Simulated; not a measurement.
# TiCo: trial inputs, part 2 of 2

Aim: change settings of a sound input for TiCo at random, sound and unsound, see how each run ends, and step back from each failure until it runs.

DFT PBE, scalar-relativistic, plane waves, PAW for the reference; the trials change it, as their inputs show.

These settings were drawn at random to show what each does; none of the numbers is a converged property of the crystal.

The input of step 2, to which the differences refer:

```yaml
crystal:
  lattice:
    - [2.98611099, 0.0, 0.0]
    - [0.0, 2.98611099, 0.0]
    - [0.0, 0.0, 2.98611099]
  atoms:
    - { symbol: Ti, position: [0.0, 0.0, 0.0], spin: -1.0 }
    - { symbol: Co, position: [0.5, 0.5, 0.5], spin: 3.0 }
basis:
  ecutwfc: 420
kpoints:
  mp_grid: { grid: [6, 6, 6] }
hamiltonian:
  xc: pbe
scf:
  occupations: { method: gaussian, width: 0.1 }
  lower_state_search: "off"
output:
  forces: true
  stress: true
  eigenvalues: true
  populations: true
magnetization:
  spin_polarized: true
```

## Step 5: Trial 3

Edit input.yaml of step 2 so:

```diff
@@ -6,4 +6,4 @@
   atoms:
-    - { symbol: Ti, position: [0.0, 0.0, 0.0], spin: -1.0 }
-    - { symbol: Co, position: [0.5, 0.5, 0.5], spin: 3.0 }
+    - { symbol: Ti, position: [0.0, 0.0, 0.0] }
+    - { symbol: Co, position: [0.5, 0.5, 0.5], spin: 0.6 }
 basis:
@@ -11,5 +11,6 @@
 kpoints:
-  mp_grid: { grid: [6, 6, 6] }
+  mp_grid: { kspacing: 0.67 }
 hamiltonian:
   xc: pbe
+  hubbard: { sites: [{ species: Ti, l: d, u: 3.1, j: 0.98 }] }
 scf:
```

Launch:

```console
dft run input.yaml --threads 1 --pin off --max-ram 1331MiB --backend cpu --events-out ev --progress --plain --runs-dir out
```

Log (excerpt; [...] marks lines left out):

```text
Warning: RAYON_NUM_THREADS=1 ignored (pool sized by the plan → 1); use --threads N
Ti: projections on atomic orbitals take those of the free atom [Ne] 3s2 3p6 3d2 4s2, of charge +0.00 (hamiltonian.pseudopotentials.projection_atoms); the dataset's partial waves leave at most 4.1e-7 of an orbital's norm unspanned inside its sphere
Co: projections on atomic orbitals take those of the free atom [Ne] 3s2 3p6 3d7 4s2, of charge +0.00 (hamiltonian.pseudopotentials.projection_atoms); the dataset's partial waves leave at most 1.4e-6 of an orbital's norm unspanned inside its sphere
[...]
Pseudopotentials: kind: paw
Pseudopotential: Ti, paw, valence charge 12, recommended cutoff 420 eV (normal), Ti.paw
Pseudopotential: Co, paw, valence charge 17, recommended cutoff 420 eV (normal), Co.paw
Functional definition: PBE
[...]
Crystal: 2 atoms, lattice volume = 26.627 Å³
[...]
--- DFT+U+J on-site energies (Liechtenstein; fll double counting; per corrected site; eV) ---
  site 0 (l=d): U=3.1000  J=0.9800  Tr N=2.9482  E_int=10.374579  E_dc=8.215685  E_U=2.158894
--- Forces (eV/Å), atoms counted from 1 ---
  atom   1  Ti    -0.00000000     0.00000000     0.00000000
  atom   2  Co     0.00000000    -0.00000000    -0.00000000
[...]
--- Stress (GPa, compression-positive) ---
        1.118565       0.000000       0.000000
        0.000000       1.118565       0.000000
        0.000000       0.000000       1.118565
  P = ⅓ Tr σ = 1.1186 GPa (11.186 kbar)
--- Band table (eV; the first three rows and the last of 20) ---
  k-point 0 ↑: bands = ["-78.6991", "-41.9729", "-41.9729", "-41.9729", "-40.7065", "-16.8021", "-16.8021", "-16.8021", "8.9552", "12.8542", "12.8542", "15.0547", "15.0547", "15.0547", "17.6936", "17.6936", "19.3975", "19.3975", "19.3975"]
[...]
Occupation matrices written to <dir>
--- Löwdin populations: 2 sites ---
  site symbol       q [e]    m [muB]
     0     Ti     11.8108    -0.0945
     1     Co     16.8617     0.8745
  spilling = 0.011295 (of n_electrons = 29.000000)
```

Wall time 4.9 s (1 thread of an x86-64 CPU, shared host); peak memory 0.37 GiB.

The run converges in 51 SCF iterations on 10 irreducible k-points: pressure 1.12 GPa, no gap on the mesh, cell moment 0.75 μB. It warns that the count of filled bands differs between k-points. Under a U the state reached may not be the lowest.

## Step 6: Trial 4

input.yaml reads:

```yaml
crystal:
  lattice:
    - [2.98611099, 0.0, 0.0]
    - [0.0, 2.98611099, 0.0]
    - [0.0, 0.0, 2.98611099]
  atoms:
    - { symbol: Ti, position: [0.981, 0.81, 0.83] }
    - { symbol: Co, position: [1.481, 1.31, 1.33], spin: 0.6 }
basis:
  ecutwfc: 420
kpoints:
  mp_grid: { grid: [2, 2, 2] }
hamiltonian:
  xc: pbe
  hubbard: { sites: [{ site: 4, l: d, u_eff: 3.0 }] }
scf:
  occupations: { method: gaussian, width: 0.1 }
  lower_state_search: "off"
  max_iter: 40
output:
  forces: true
  stress: true
  eigenvalues: true
  populations: true
magnetization:
  spin_polarized: true
```

Launch:

```console
dft run input.yaml --threads 1 --pin off --max-ram 1331MiB --backend cpu --events-out ev --progress --plain --runs-dir out
```

Log:

```text
Error: invalid value for `hamiltonian.hubbard.sites[].site`: index 4 out of range (n_sites = 2)
```

It took 0.09 s on 1 thread, shared host; peak memory 0.1 GiB.

The program refuses the input.

## Step 7: Trial 4, with the Hubbard term set back

Edit input.yaml of step 6 so:

```diff
@@ -14,3 +14,2 @@
   xc: pbe
-  hubbard: { sites: [{ site: 4, l: d, u_eff: 3.0 }] }
 scf:
```

Launch:

```console
dft run input.yaml --threads 1 --pin off --max-ram 1331MiB --backend cpu --events-out ev --progress --plain --runs-dir out
```

Log (excerpt; [...] marks lines left out):

```text
[...]
SCF converged after 21 iterations
Magnetization: 1.7500 μB (15.3750 up, 13.6250 down)
Absolute magnetization: 1.8183 μB (∫|ρ↑−ρ↓|, with the PAW one-centre terms)
Spin contamination: 0.0223 ħ² per cell (⟨S²⟩ above its minimum at these occupations)
Per-site moments (μB) at R_I (Å): [(-0.011463193759789684, 1.0667447900422087), (1.5105955165371996, 1.0667447900422087)]
Free energy (F): -7625.715239 eV
[...]
E sigma→0 (E₀):  -7625.704615 eV
Entropy (-TS):   -0.021248 eV (-10.624 meV/atom)
Fermi energy:    17.002516 eV
[...]
--- Forces (eV/Å), atoms counted from 1 ---
  atom   1  Ti    -0.00000000    -0.00000000     0.00000000
  atom   2  Co     0.00000000     0.00000000    -0.00000000
[...]
--- Stress (GPa, compression-positive) ---
        4.964284       0.000000       0.000000
        0.000000       4.964284       0.000000
        0.000000       0.000000       4.964284
  P = ⅓ Tr σ = 4.9643 GPa (49.643 kbar)
--- Band table (eV; the first three rows and the last of 8) ---
  k-point 0 ↑: bands = ["-79.0297", "-42.3163", "-42.3163", "-42.3163", "-40.0908", "-16.2147", "-16.2147", "-16.2147", "8.6995", "12.2769", "12.2769", "14.8623", "14.8623", "14.8623", "17.2111", "17.2111", "19.6265", "19.6265", "19.6265"]
[...]
--- Löwdin populations: 2 sites ---
  site symbol       q [e]    m [muB]
     0     Ti     11.7184    -0.0749
     1     Co     16.7676     1.4577
  spilling = 0.017723 (of n_electrons = 29.000000)
```

Run time: 0.72 s. Hardware: 1 thread of an x86-64 CPU, shared host; peak memory 0.33 GiB.

The run converges in 21 SCF iterations on 4 irreducible k-points: energy 452 meV per atom above the reference, pressure 4.96 GPa, no gap on the mesh, cell moment 1.75 μB.

## Step 8: Summary of the trials

What follows sums up all 2 parts.

```
trial                                                       keys drawn  first outcome          set back  last run, energy against the reference (per atom)  its CPU time
    1  the wavefunction cutoff, the k-points, the potentials, the task      converged              none                                                n/a        0.38 s
    2          the Hubbard term, the structure, the k-points, the task      converged              none                                                n/a         9.4 s
    3                                   the Hubbard term, the k-points      converged              none                                                n/a         4.9 s
    4    the Hubbard term, the structure, the SCF limits, the k-points        refused  the Hubbard term                                            452 meV         0.7 s
```

Of the 4 drawn inputs in this table 3 converged at once. Energies (at zero smearing) are compared only where functional, U, dispersion, potentials, charge, fields and number of atoms are the reference's. The inputs are trials, many of them unsound on purpose. Their numbers show the effect of the settings and aren't properties of the material.
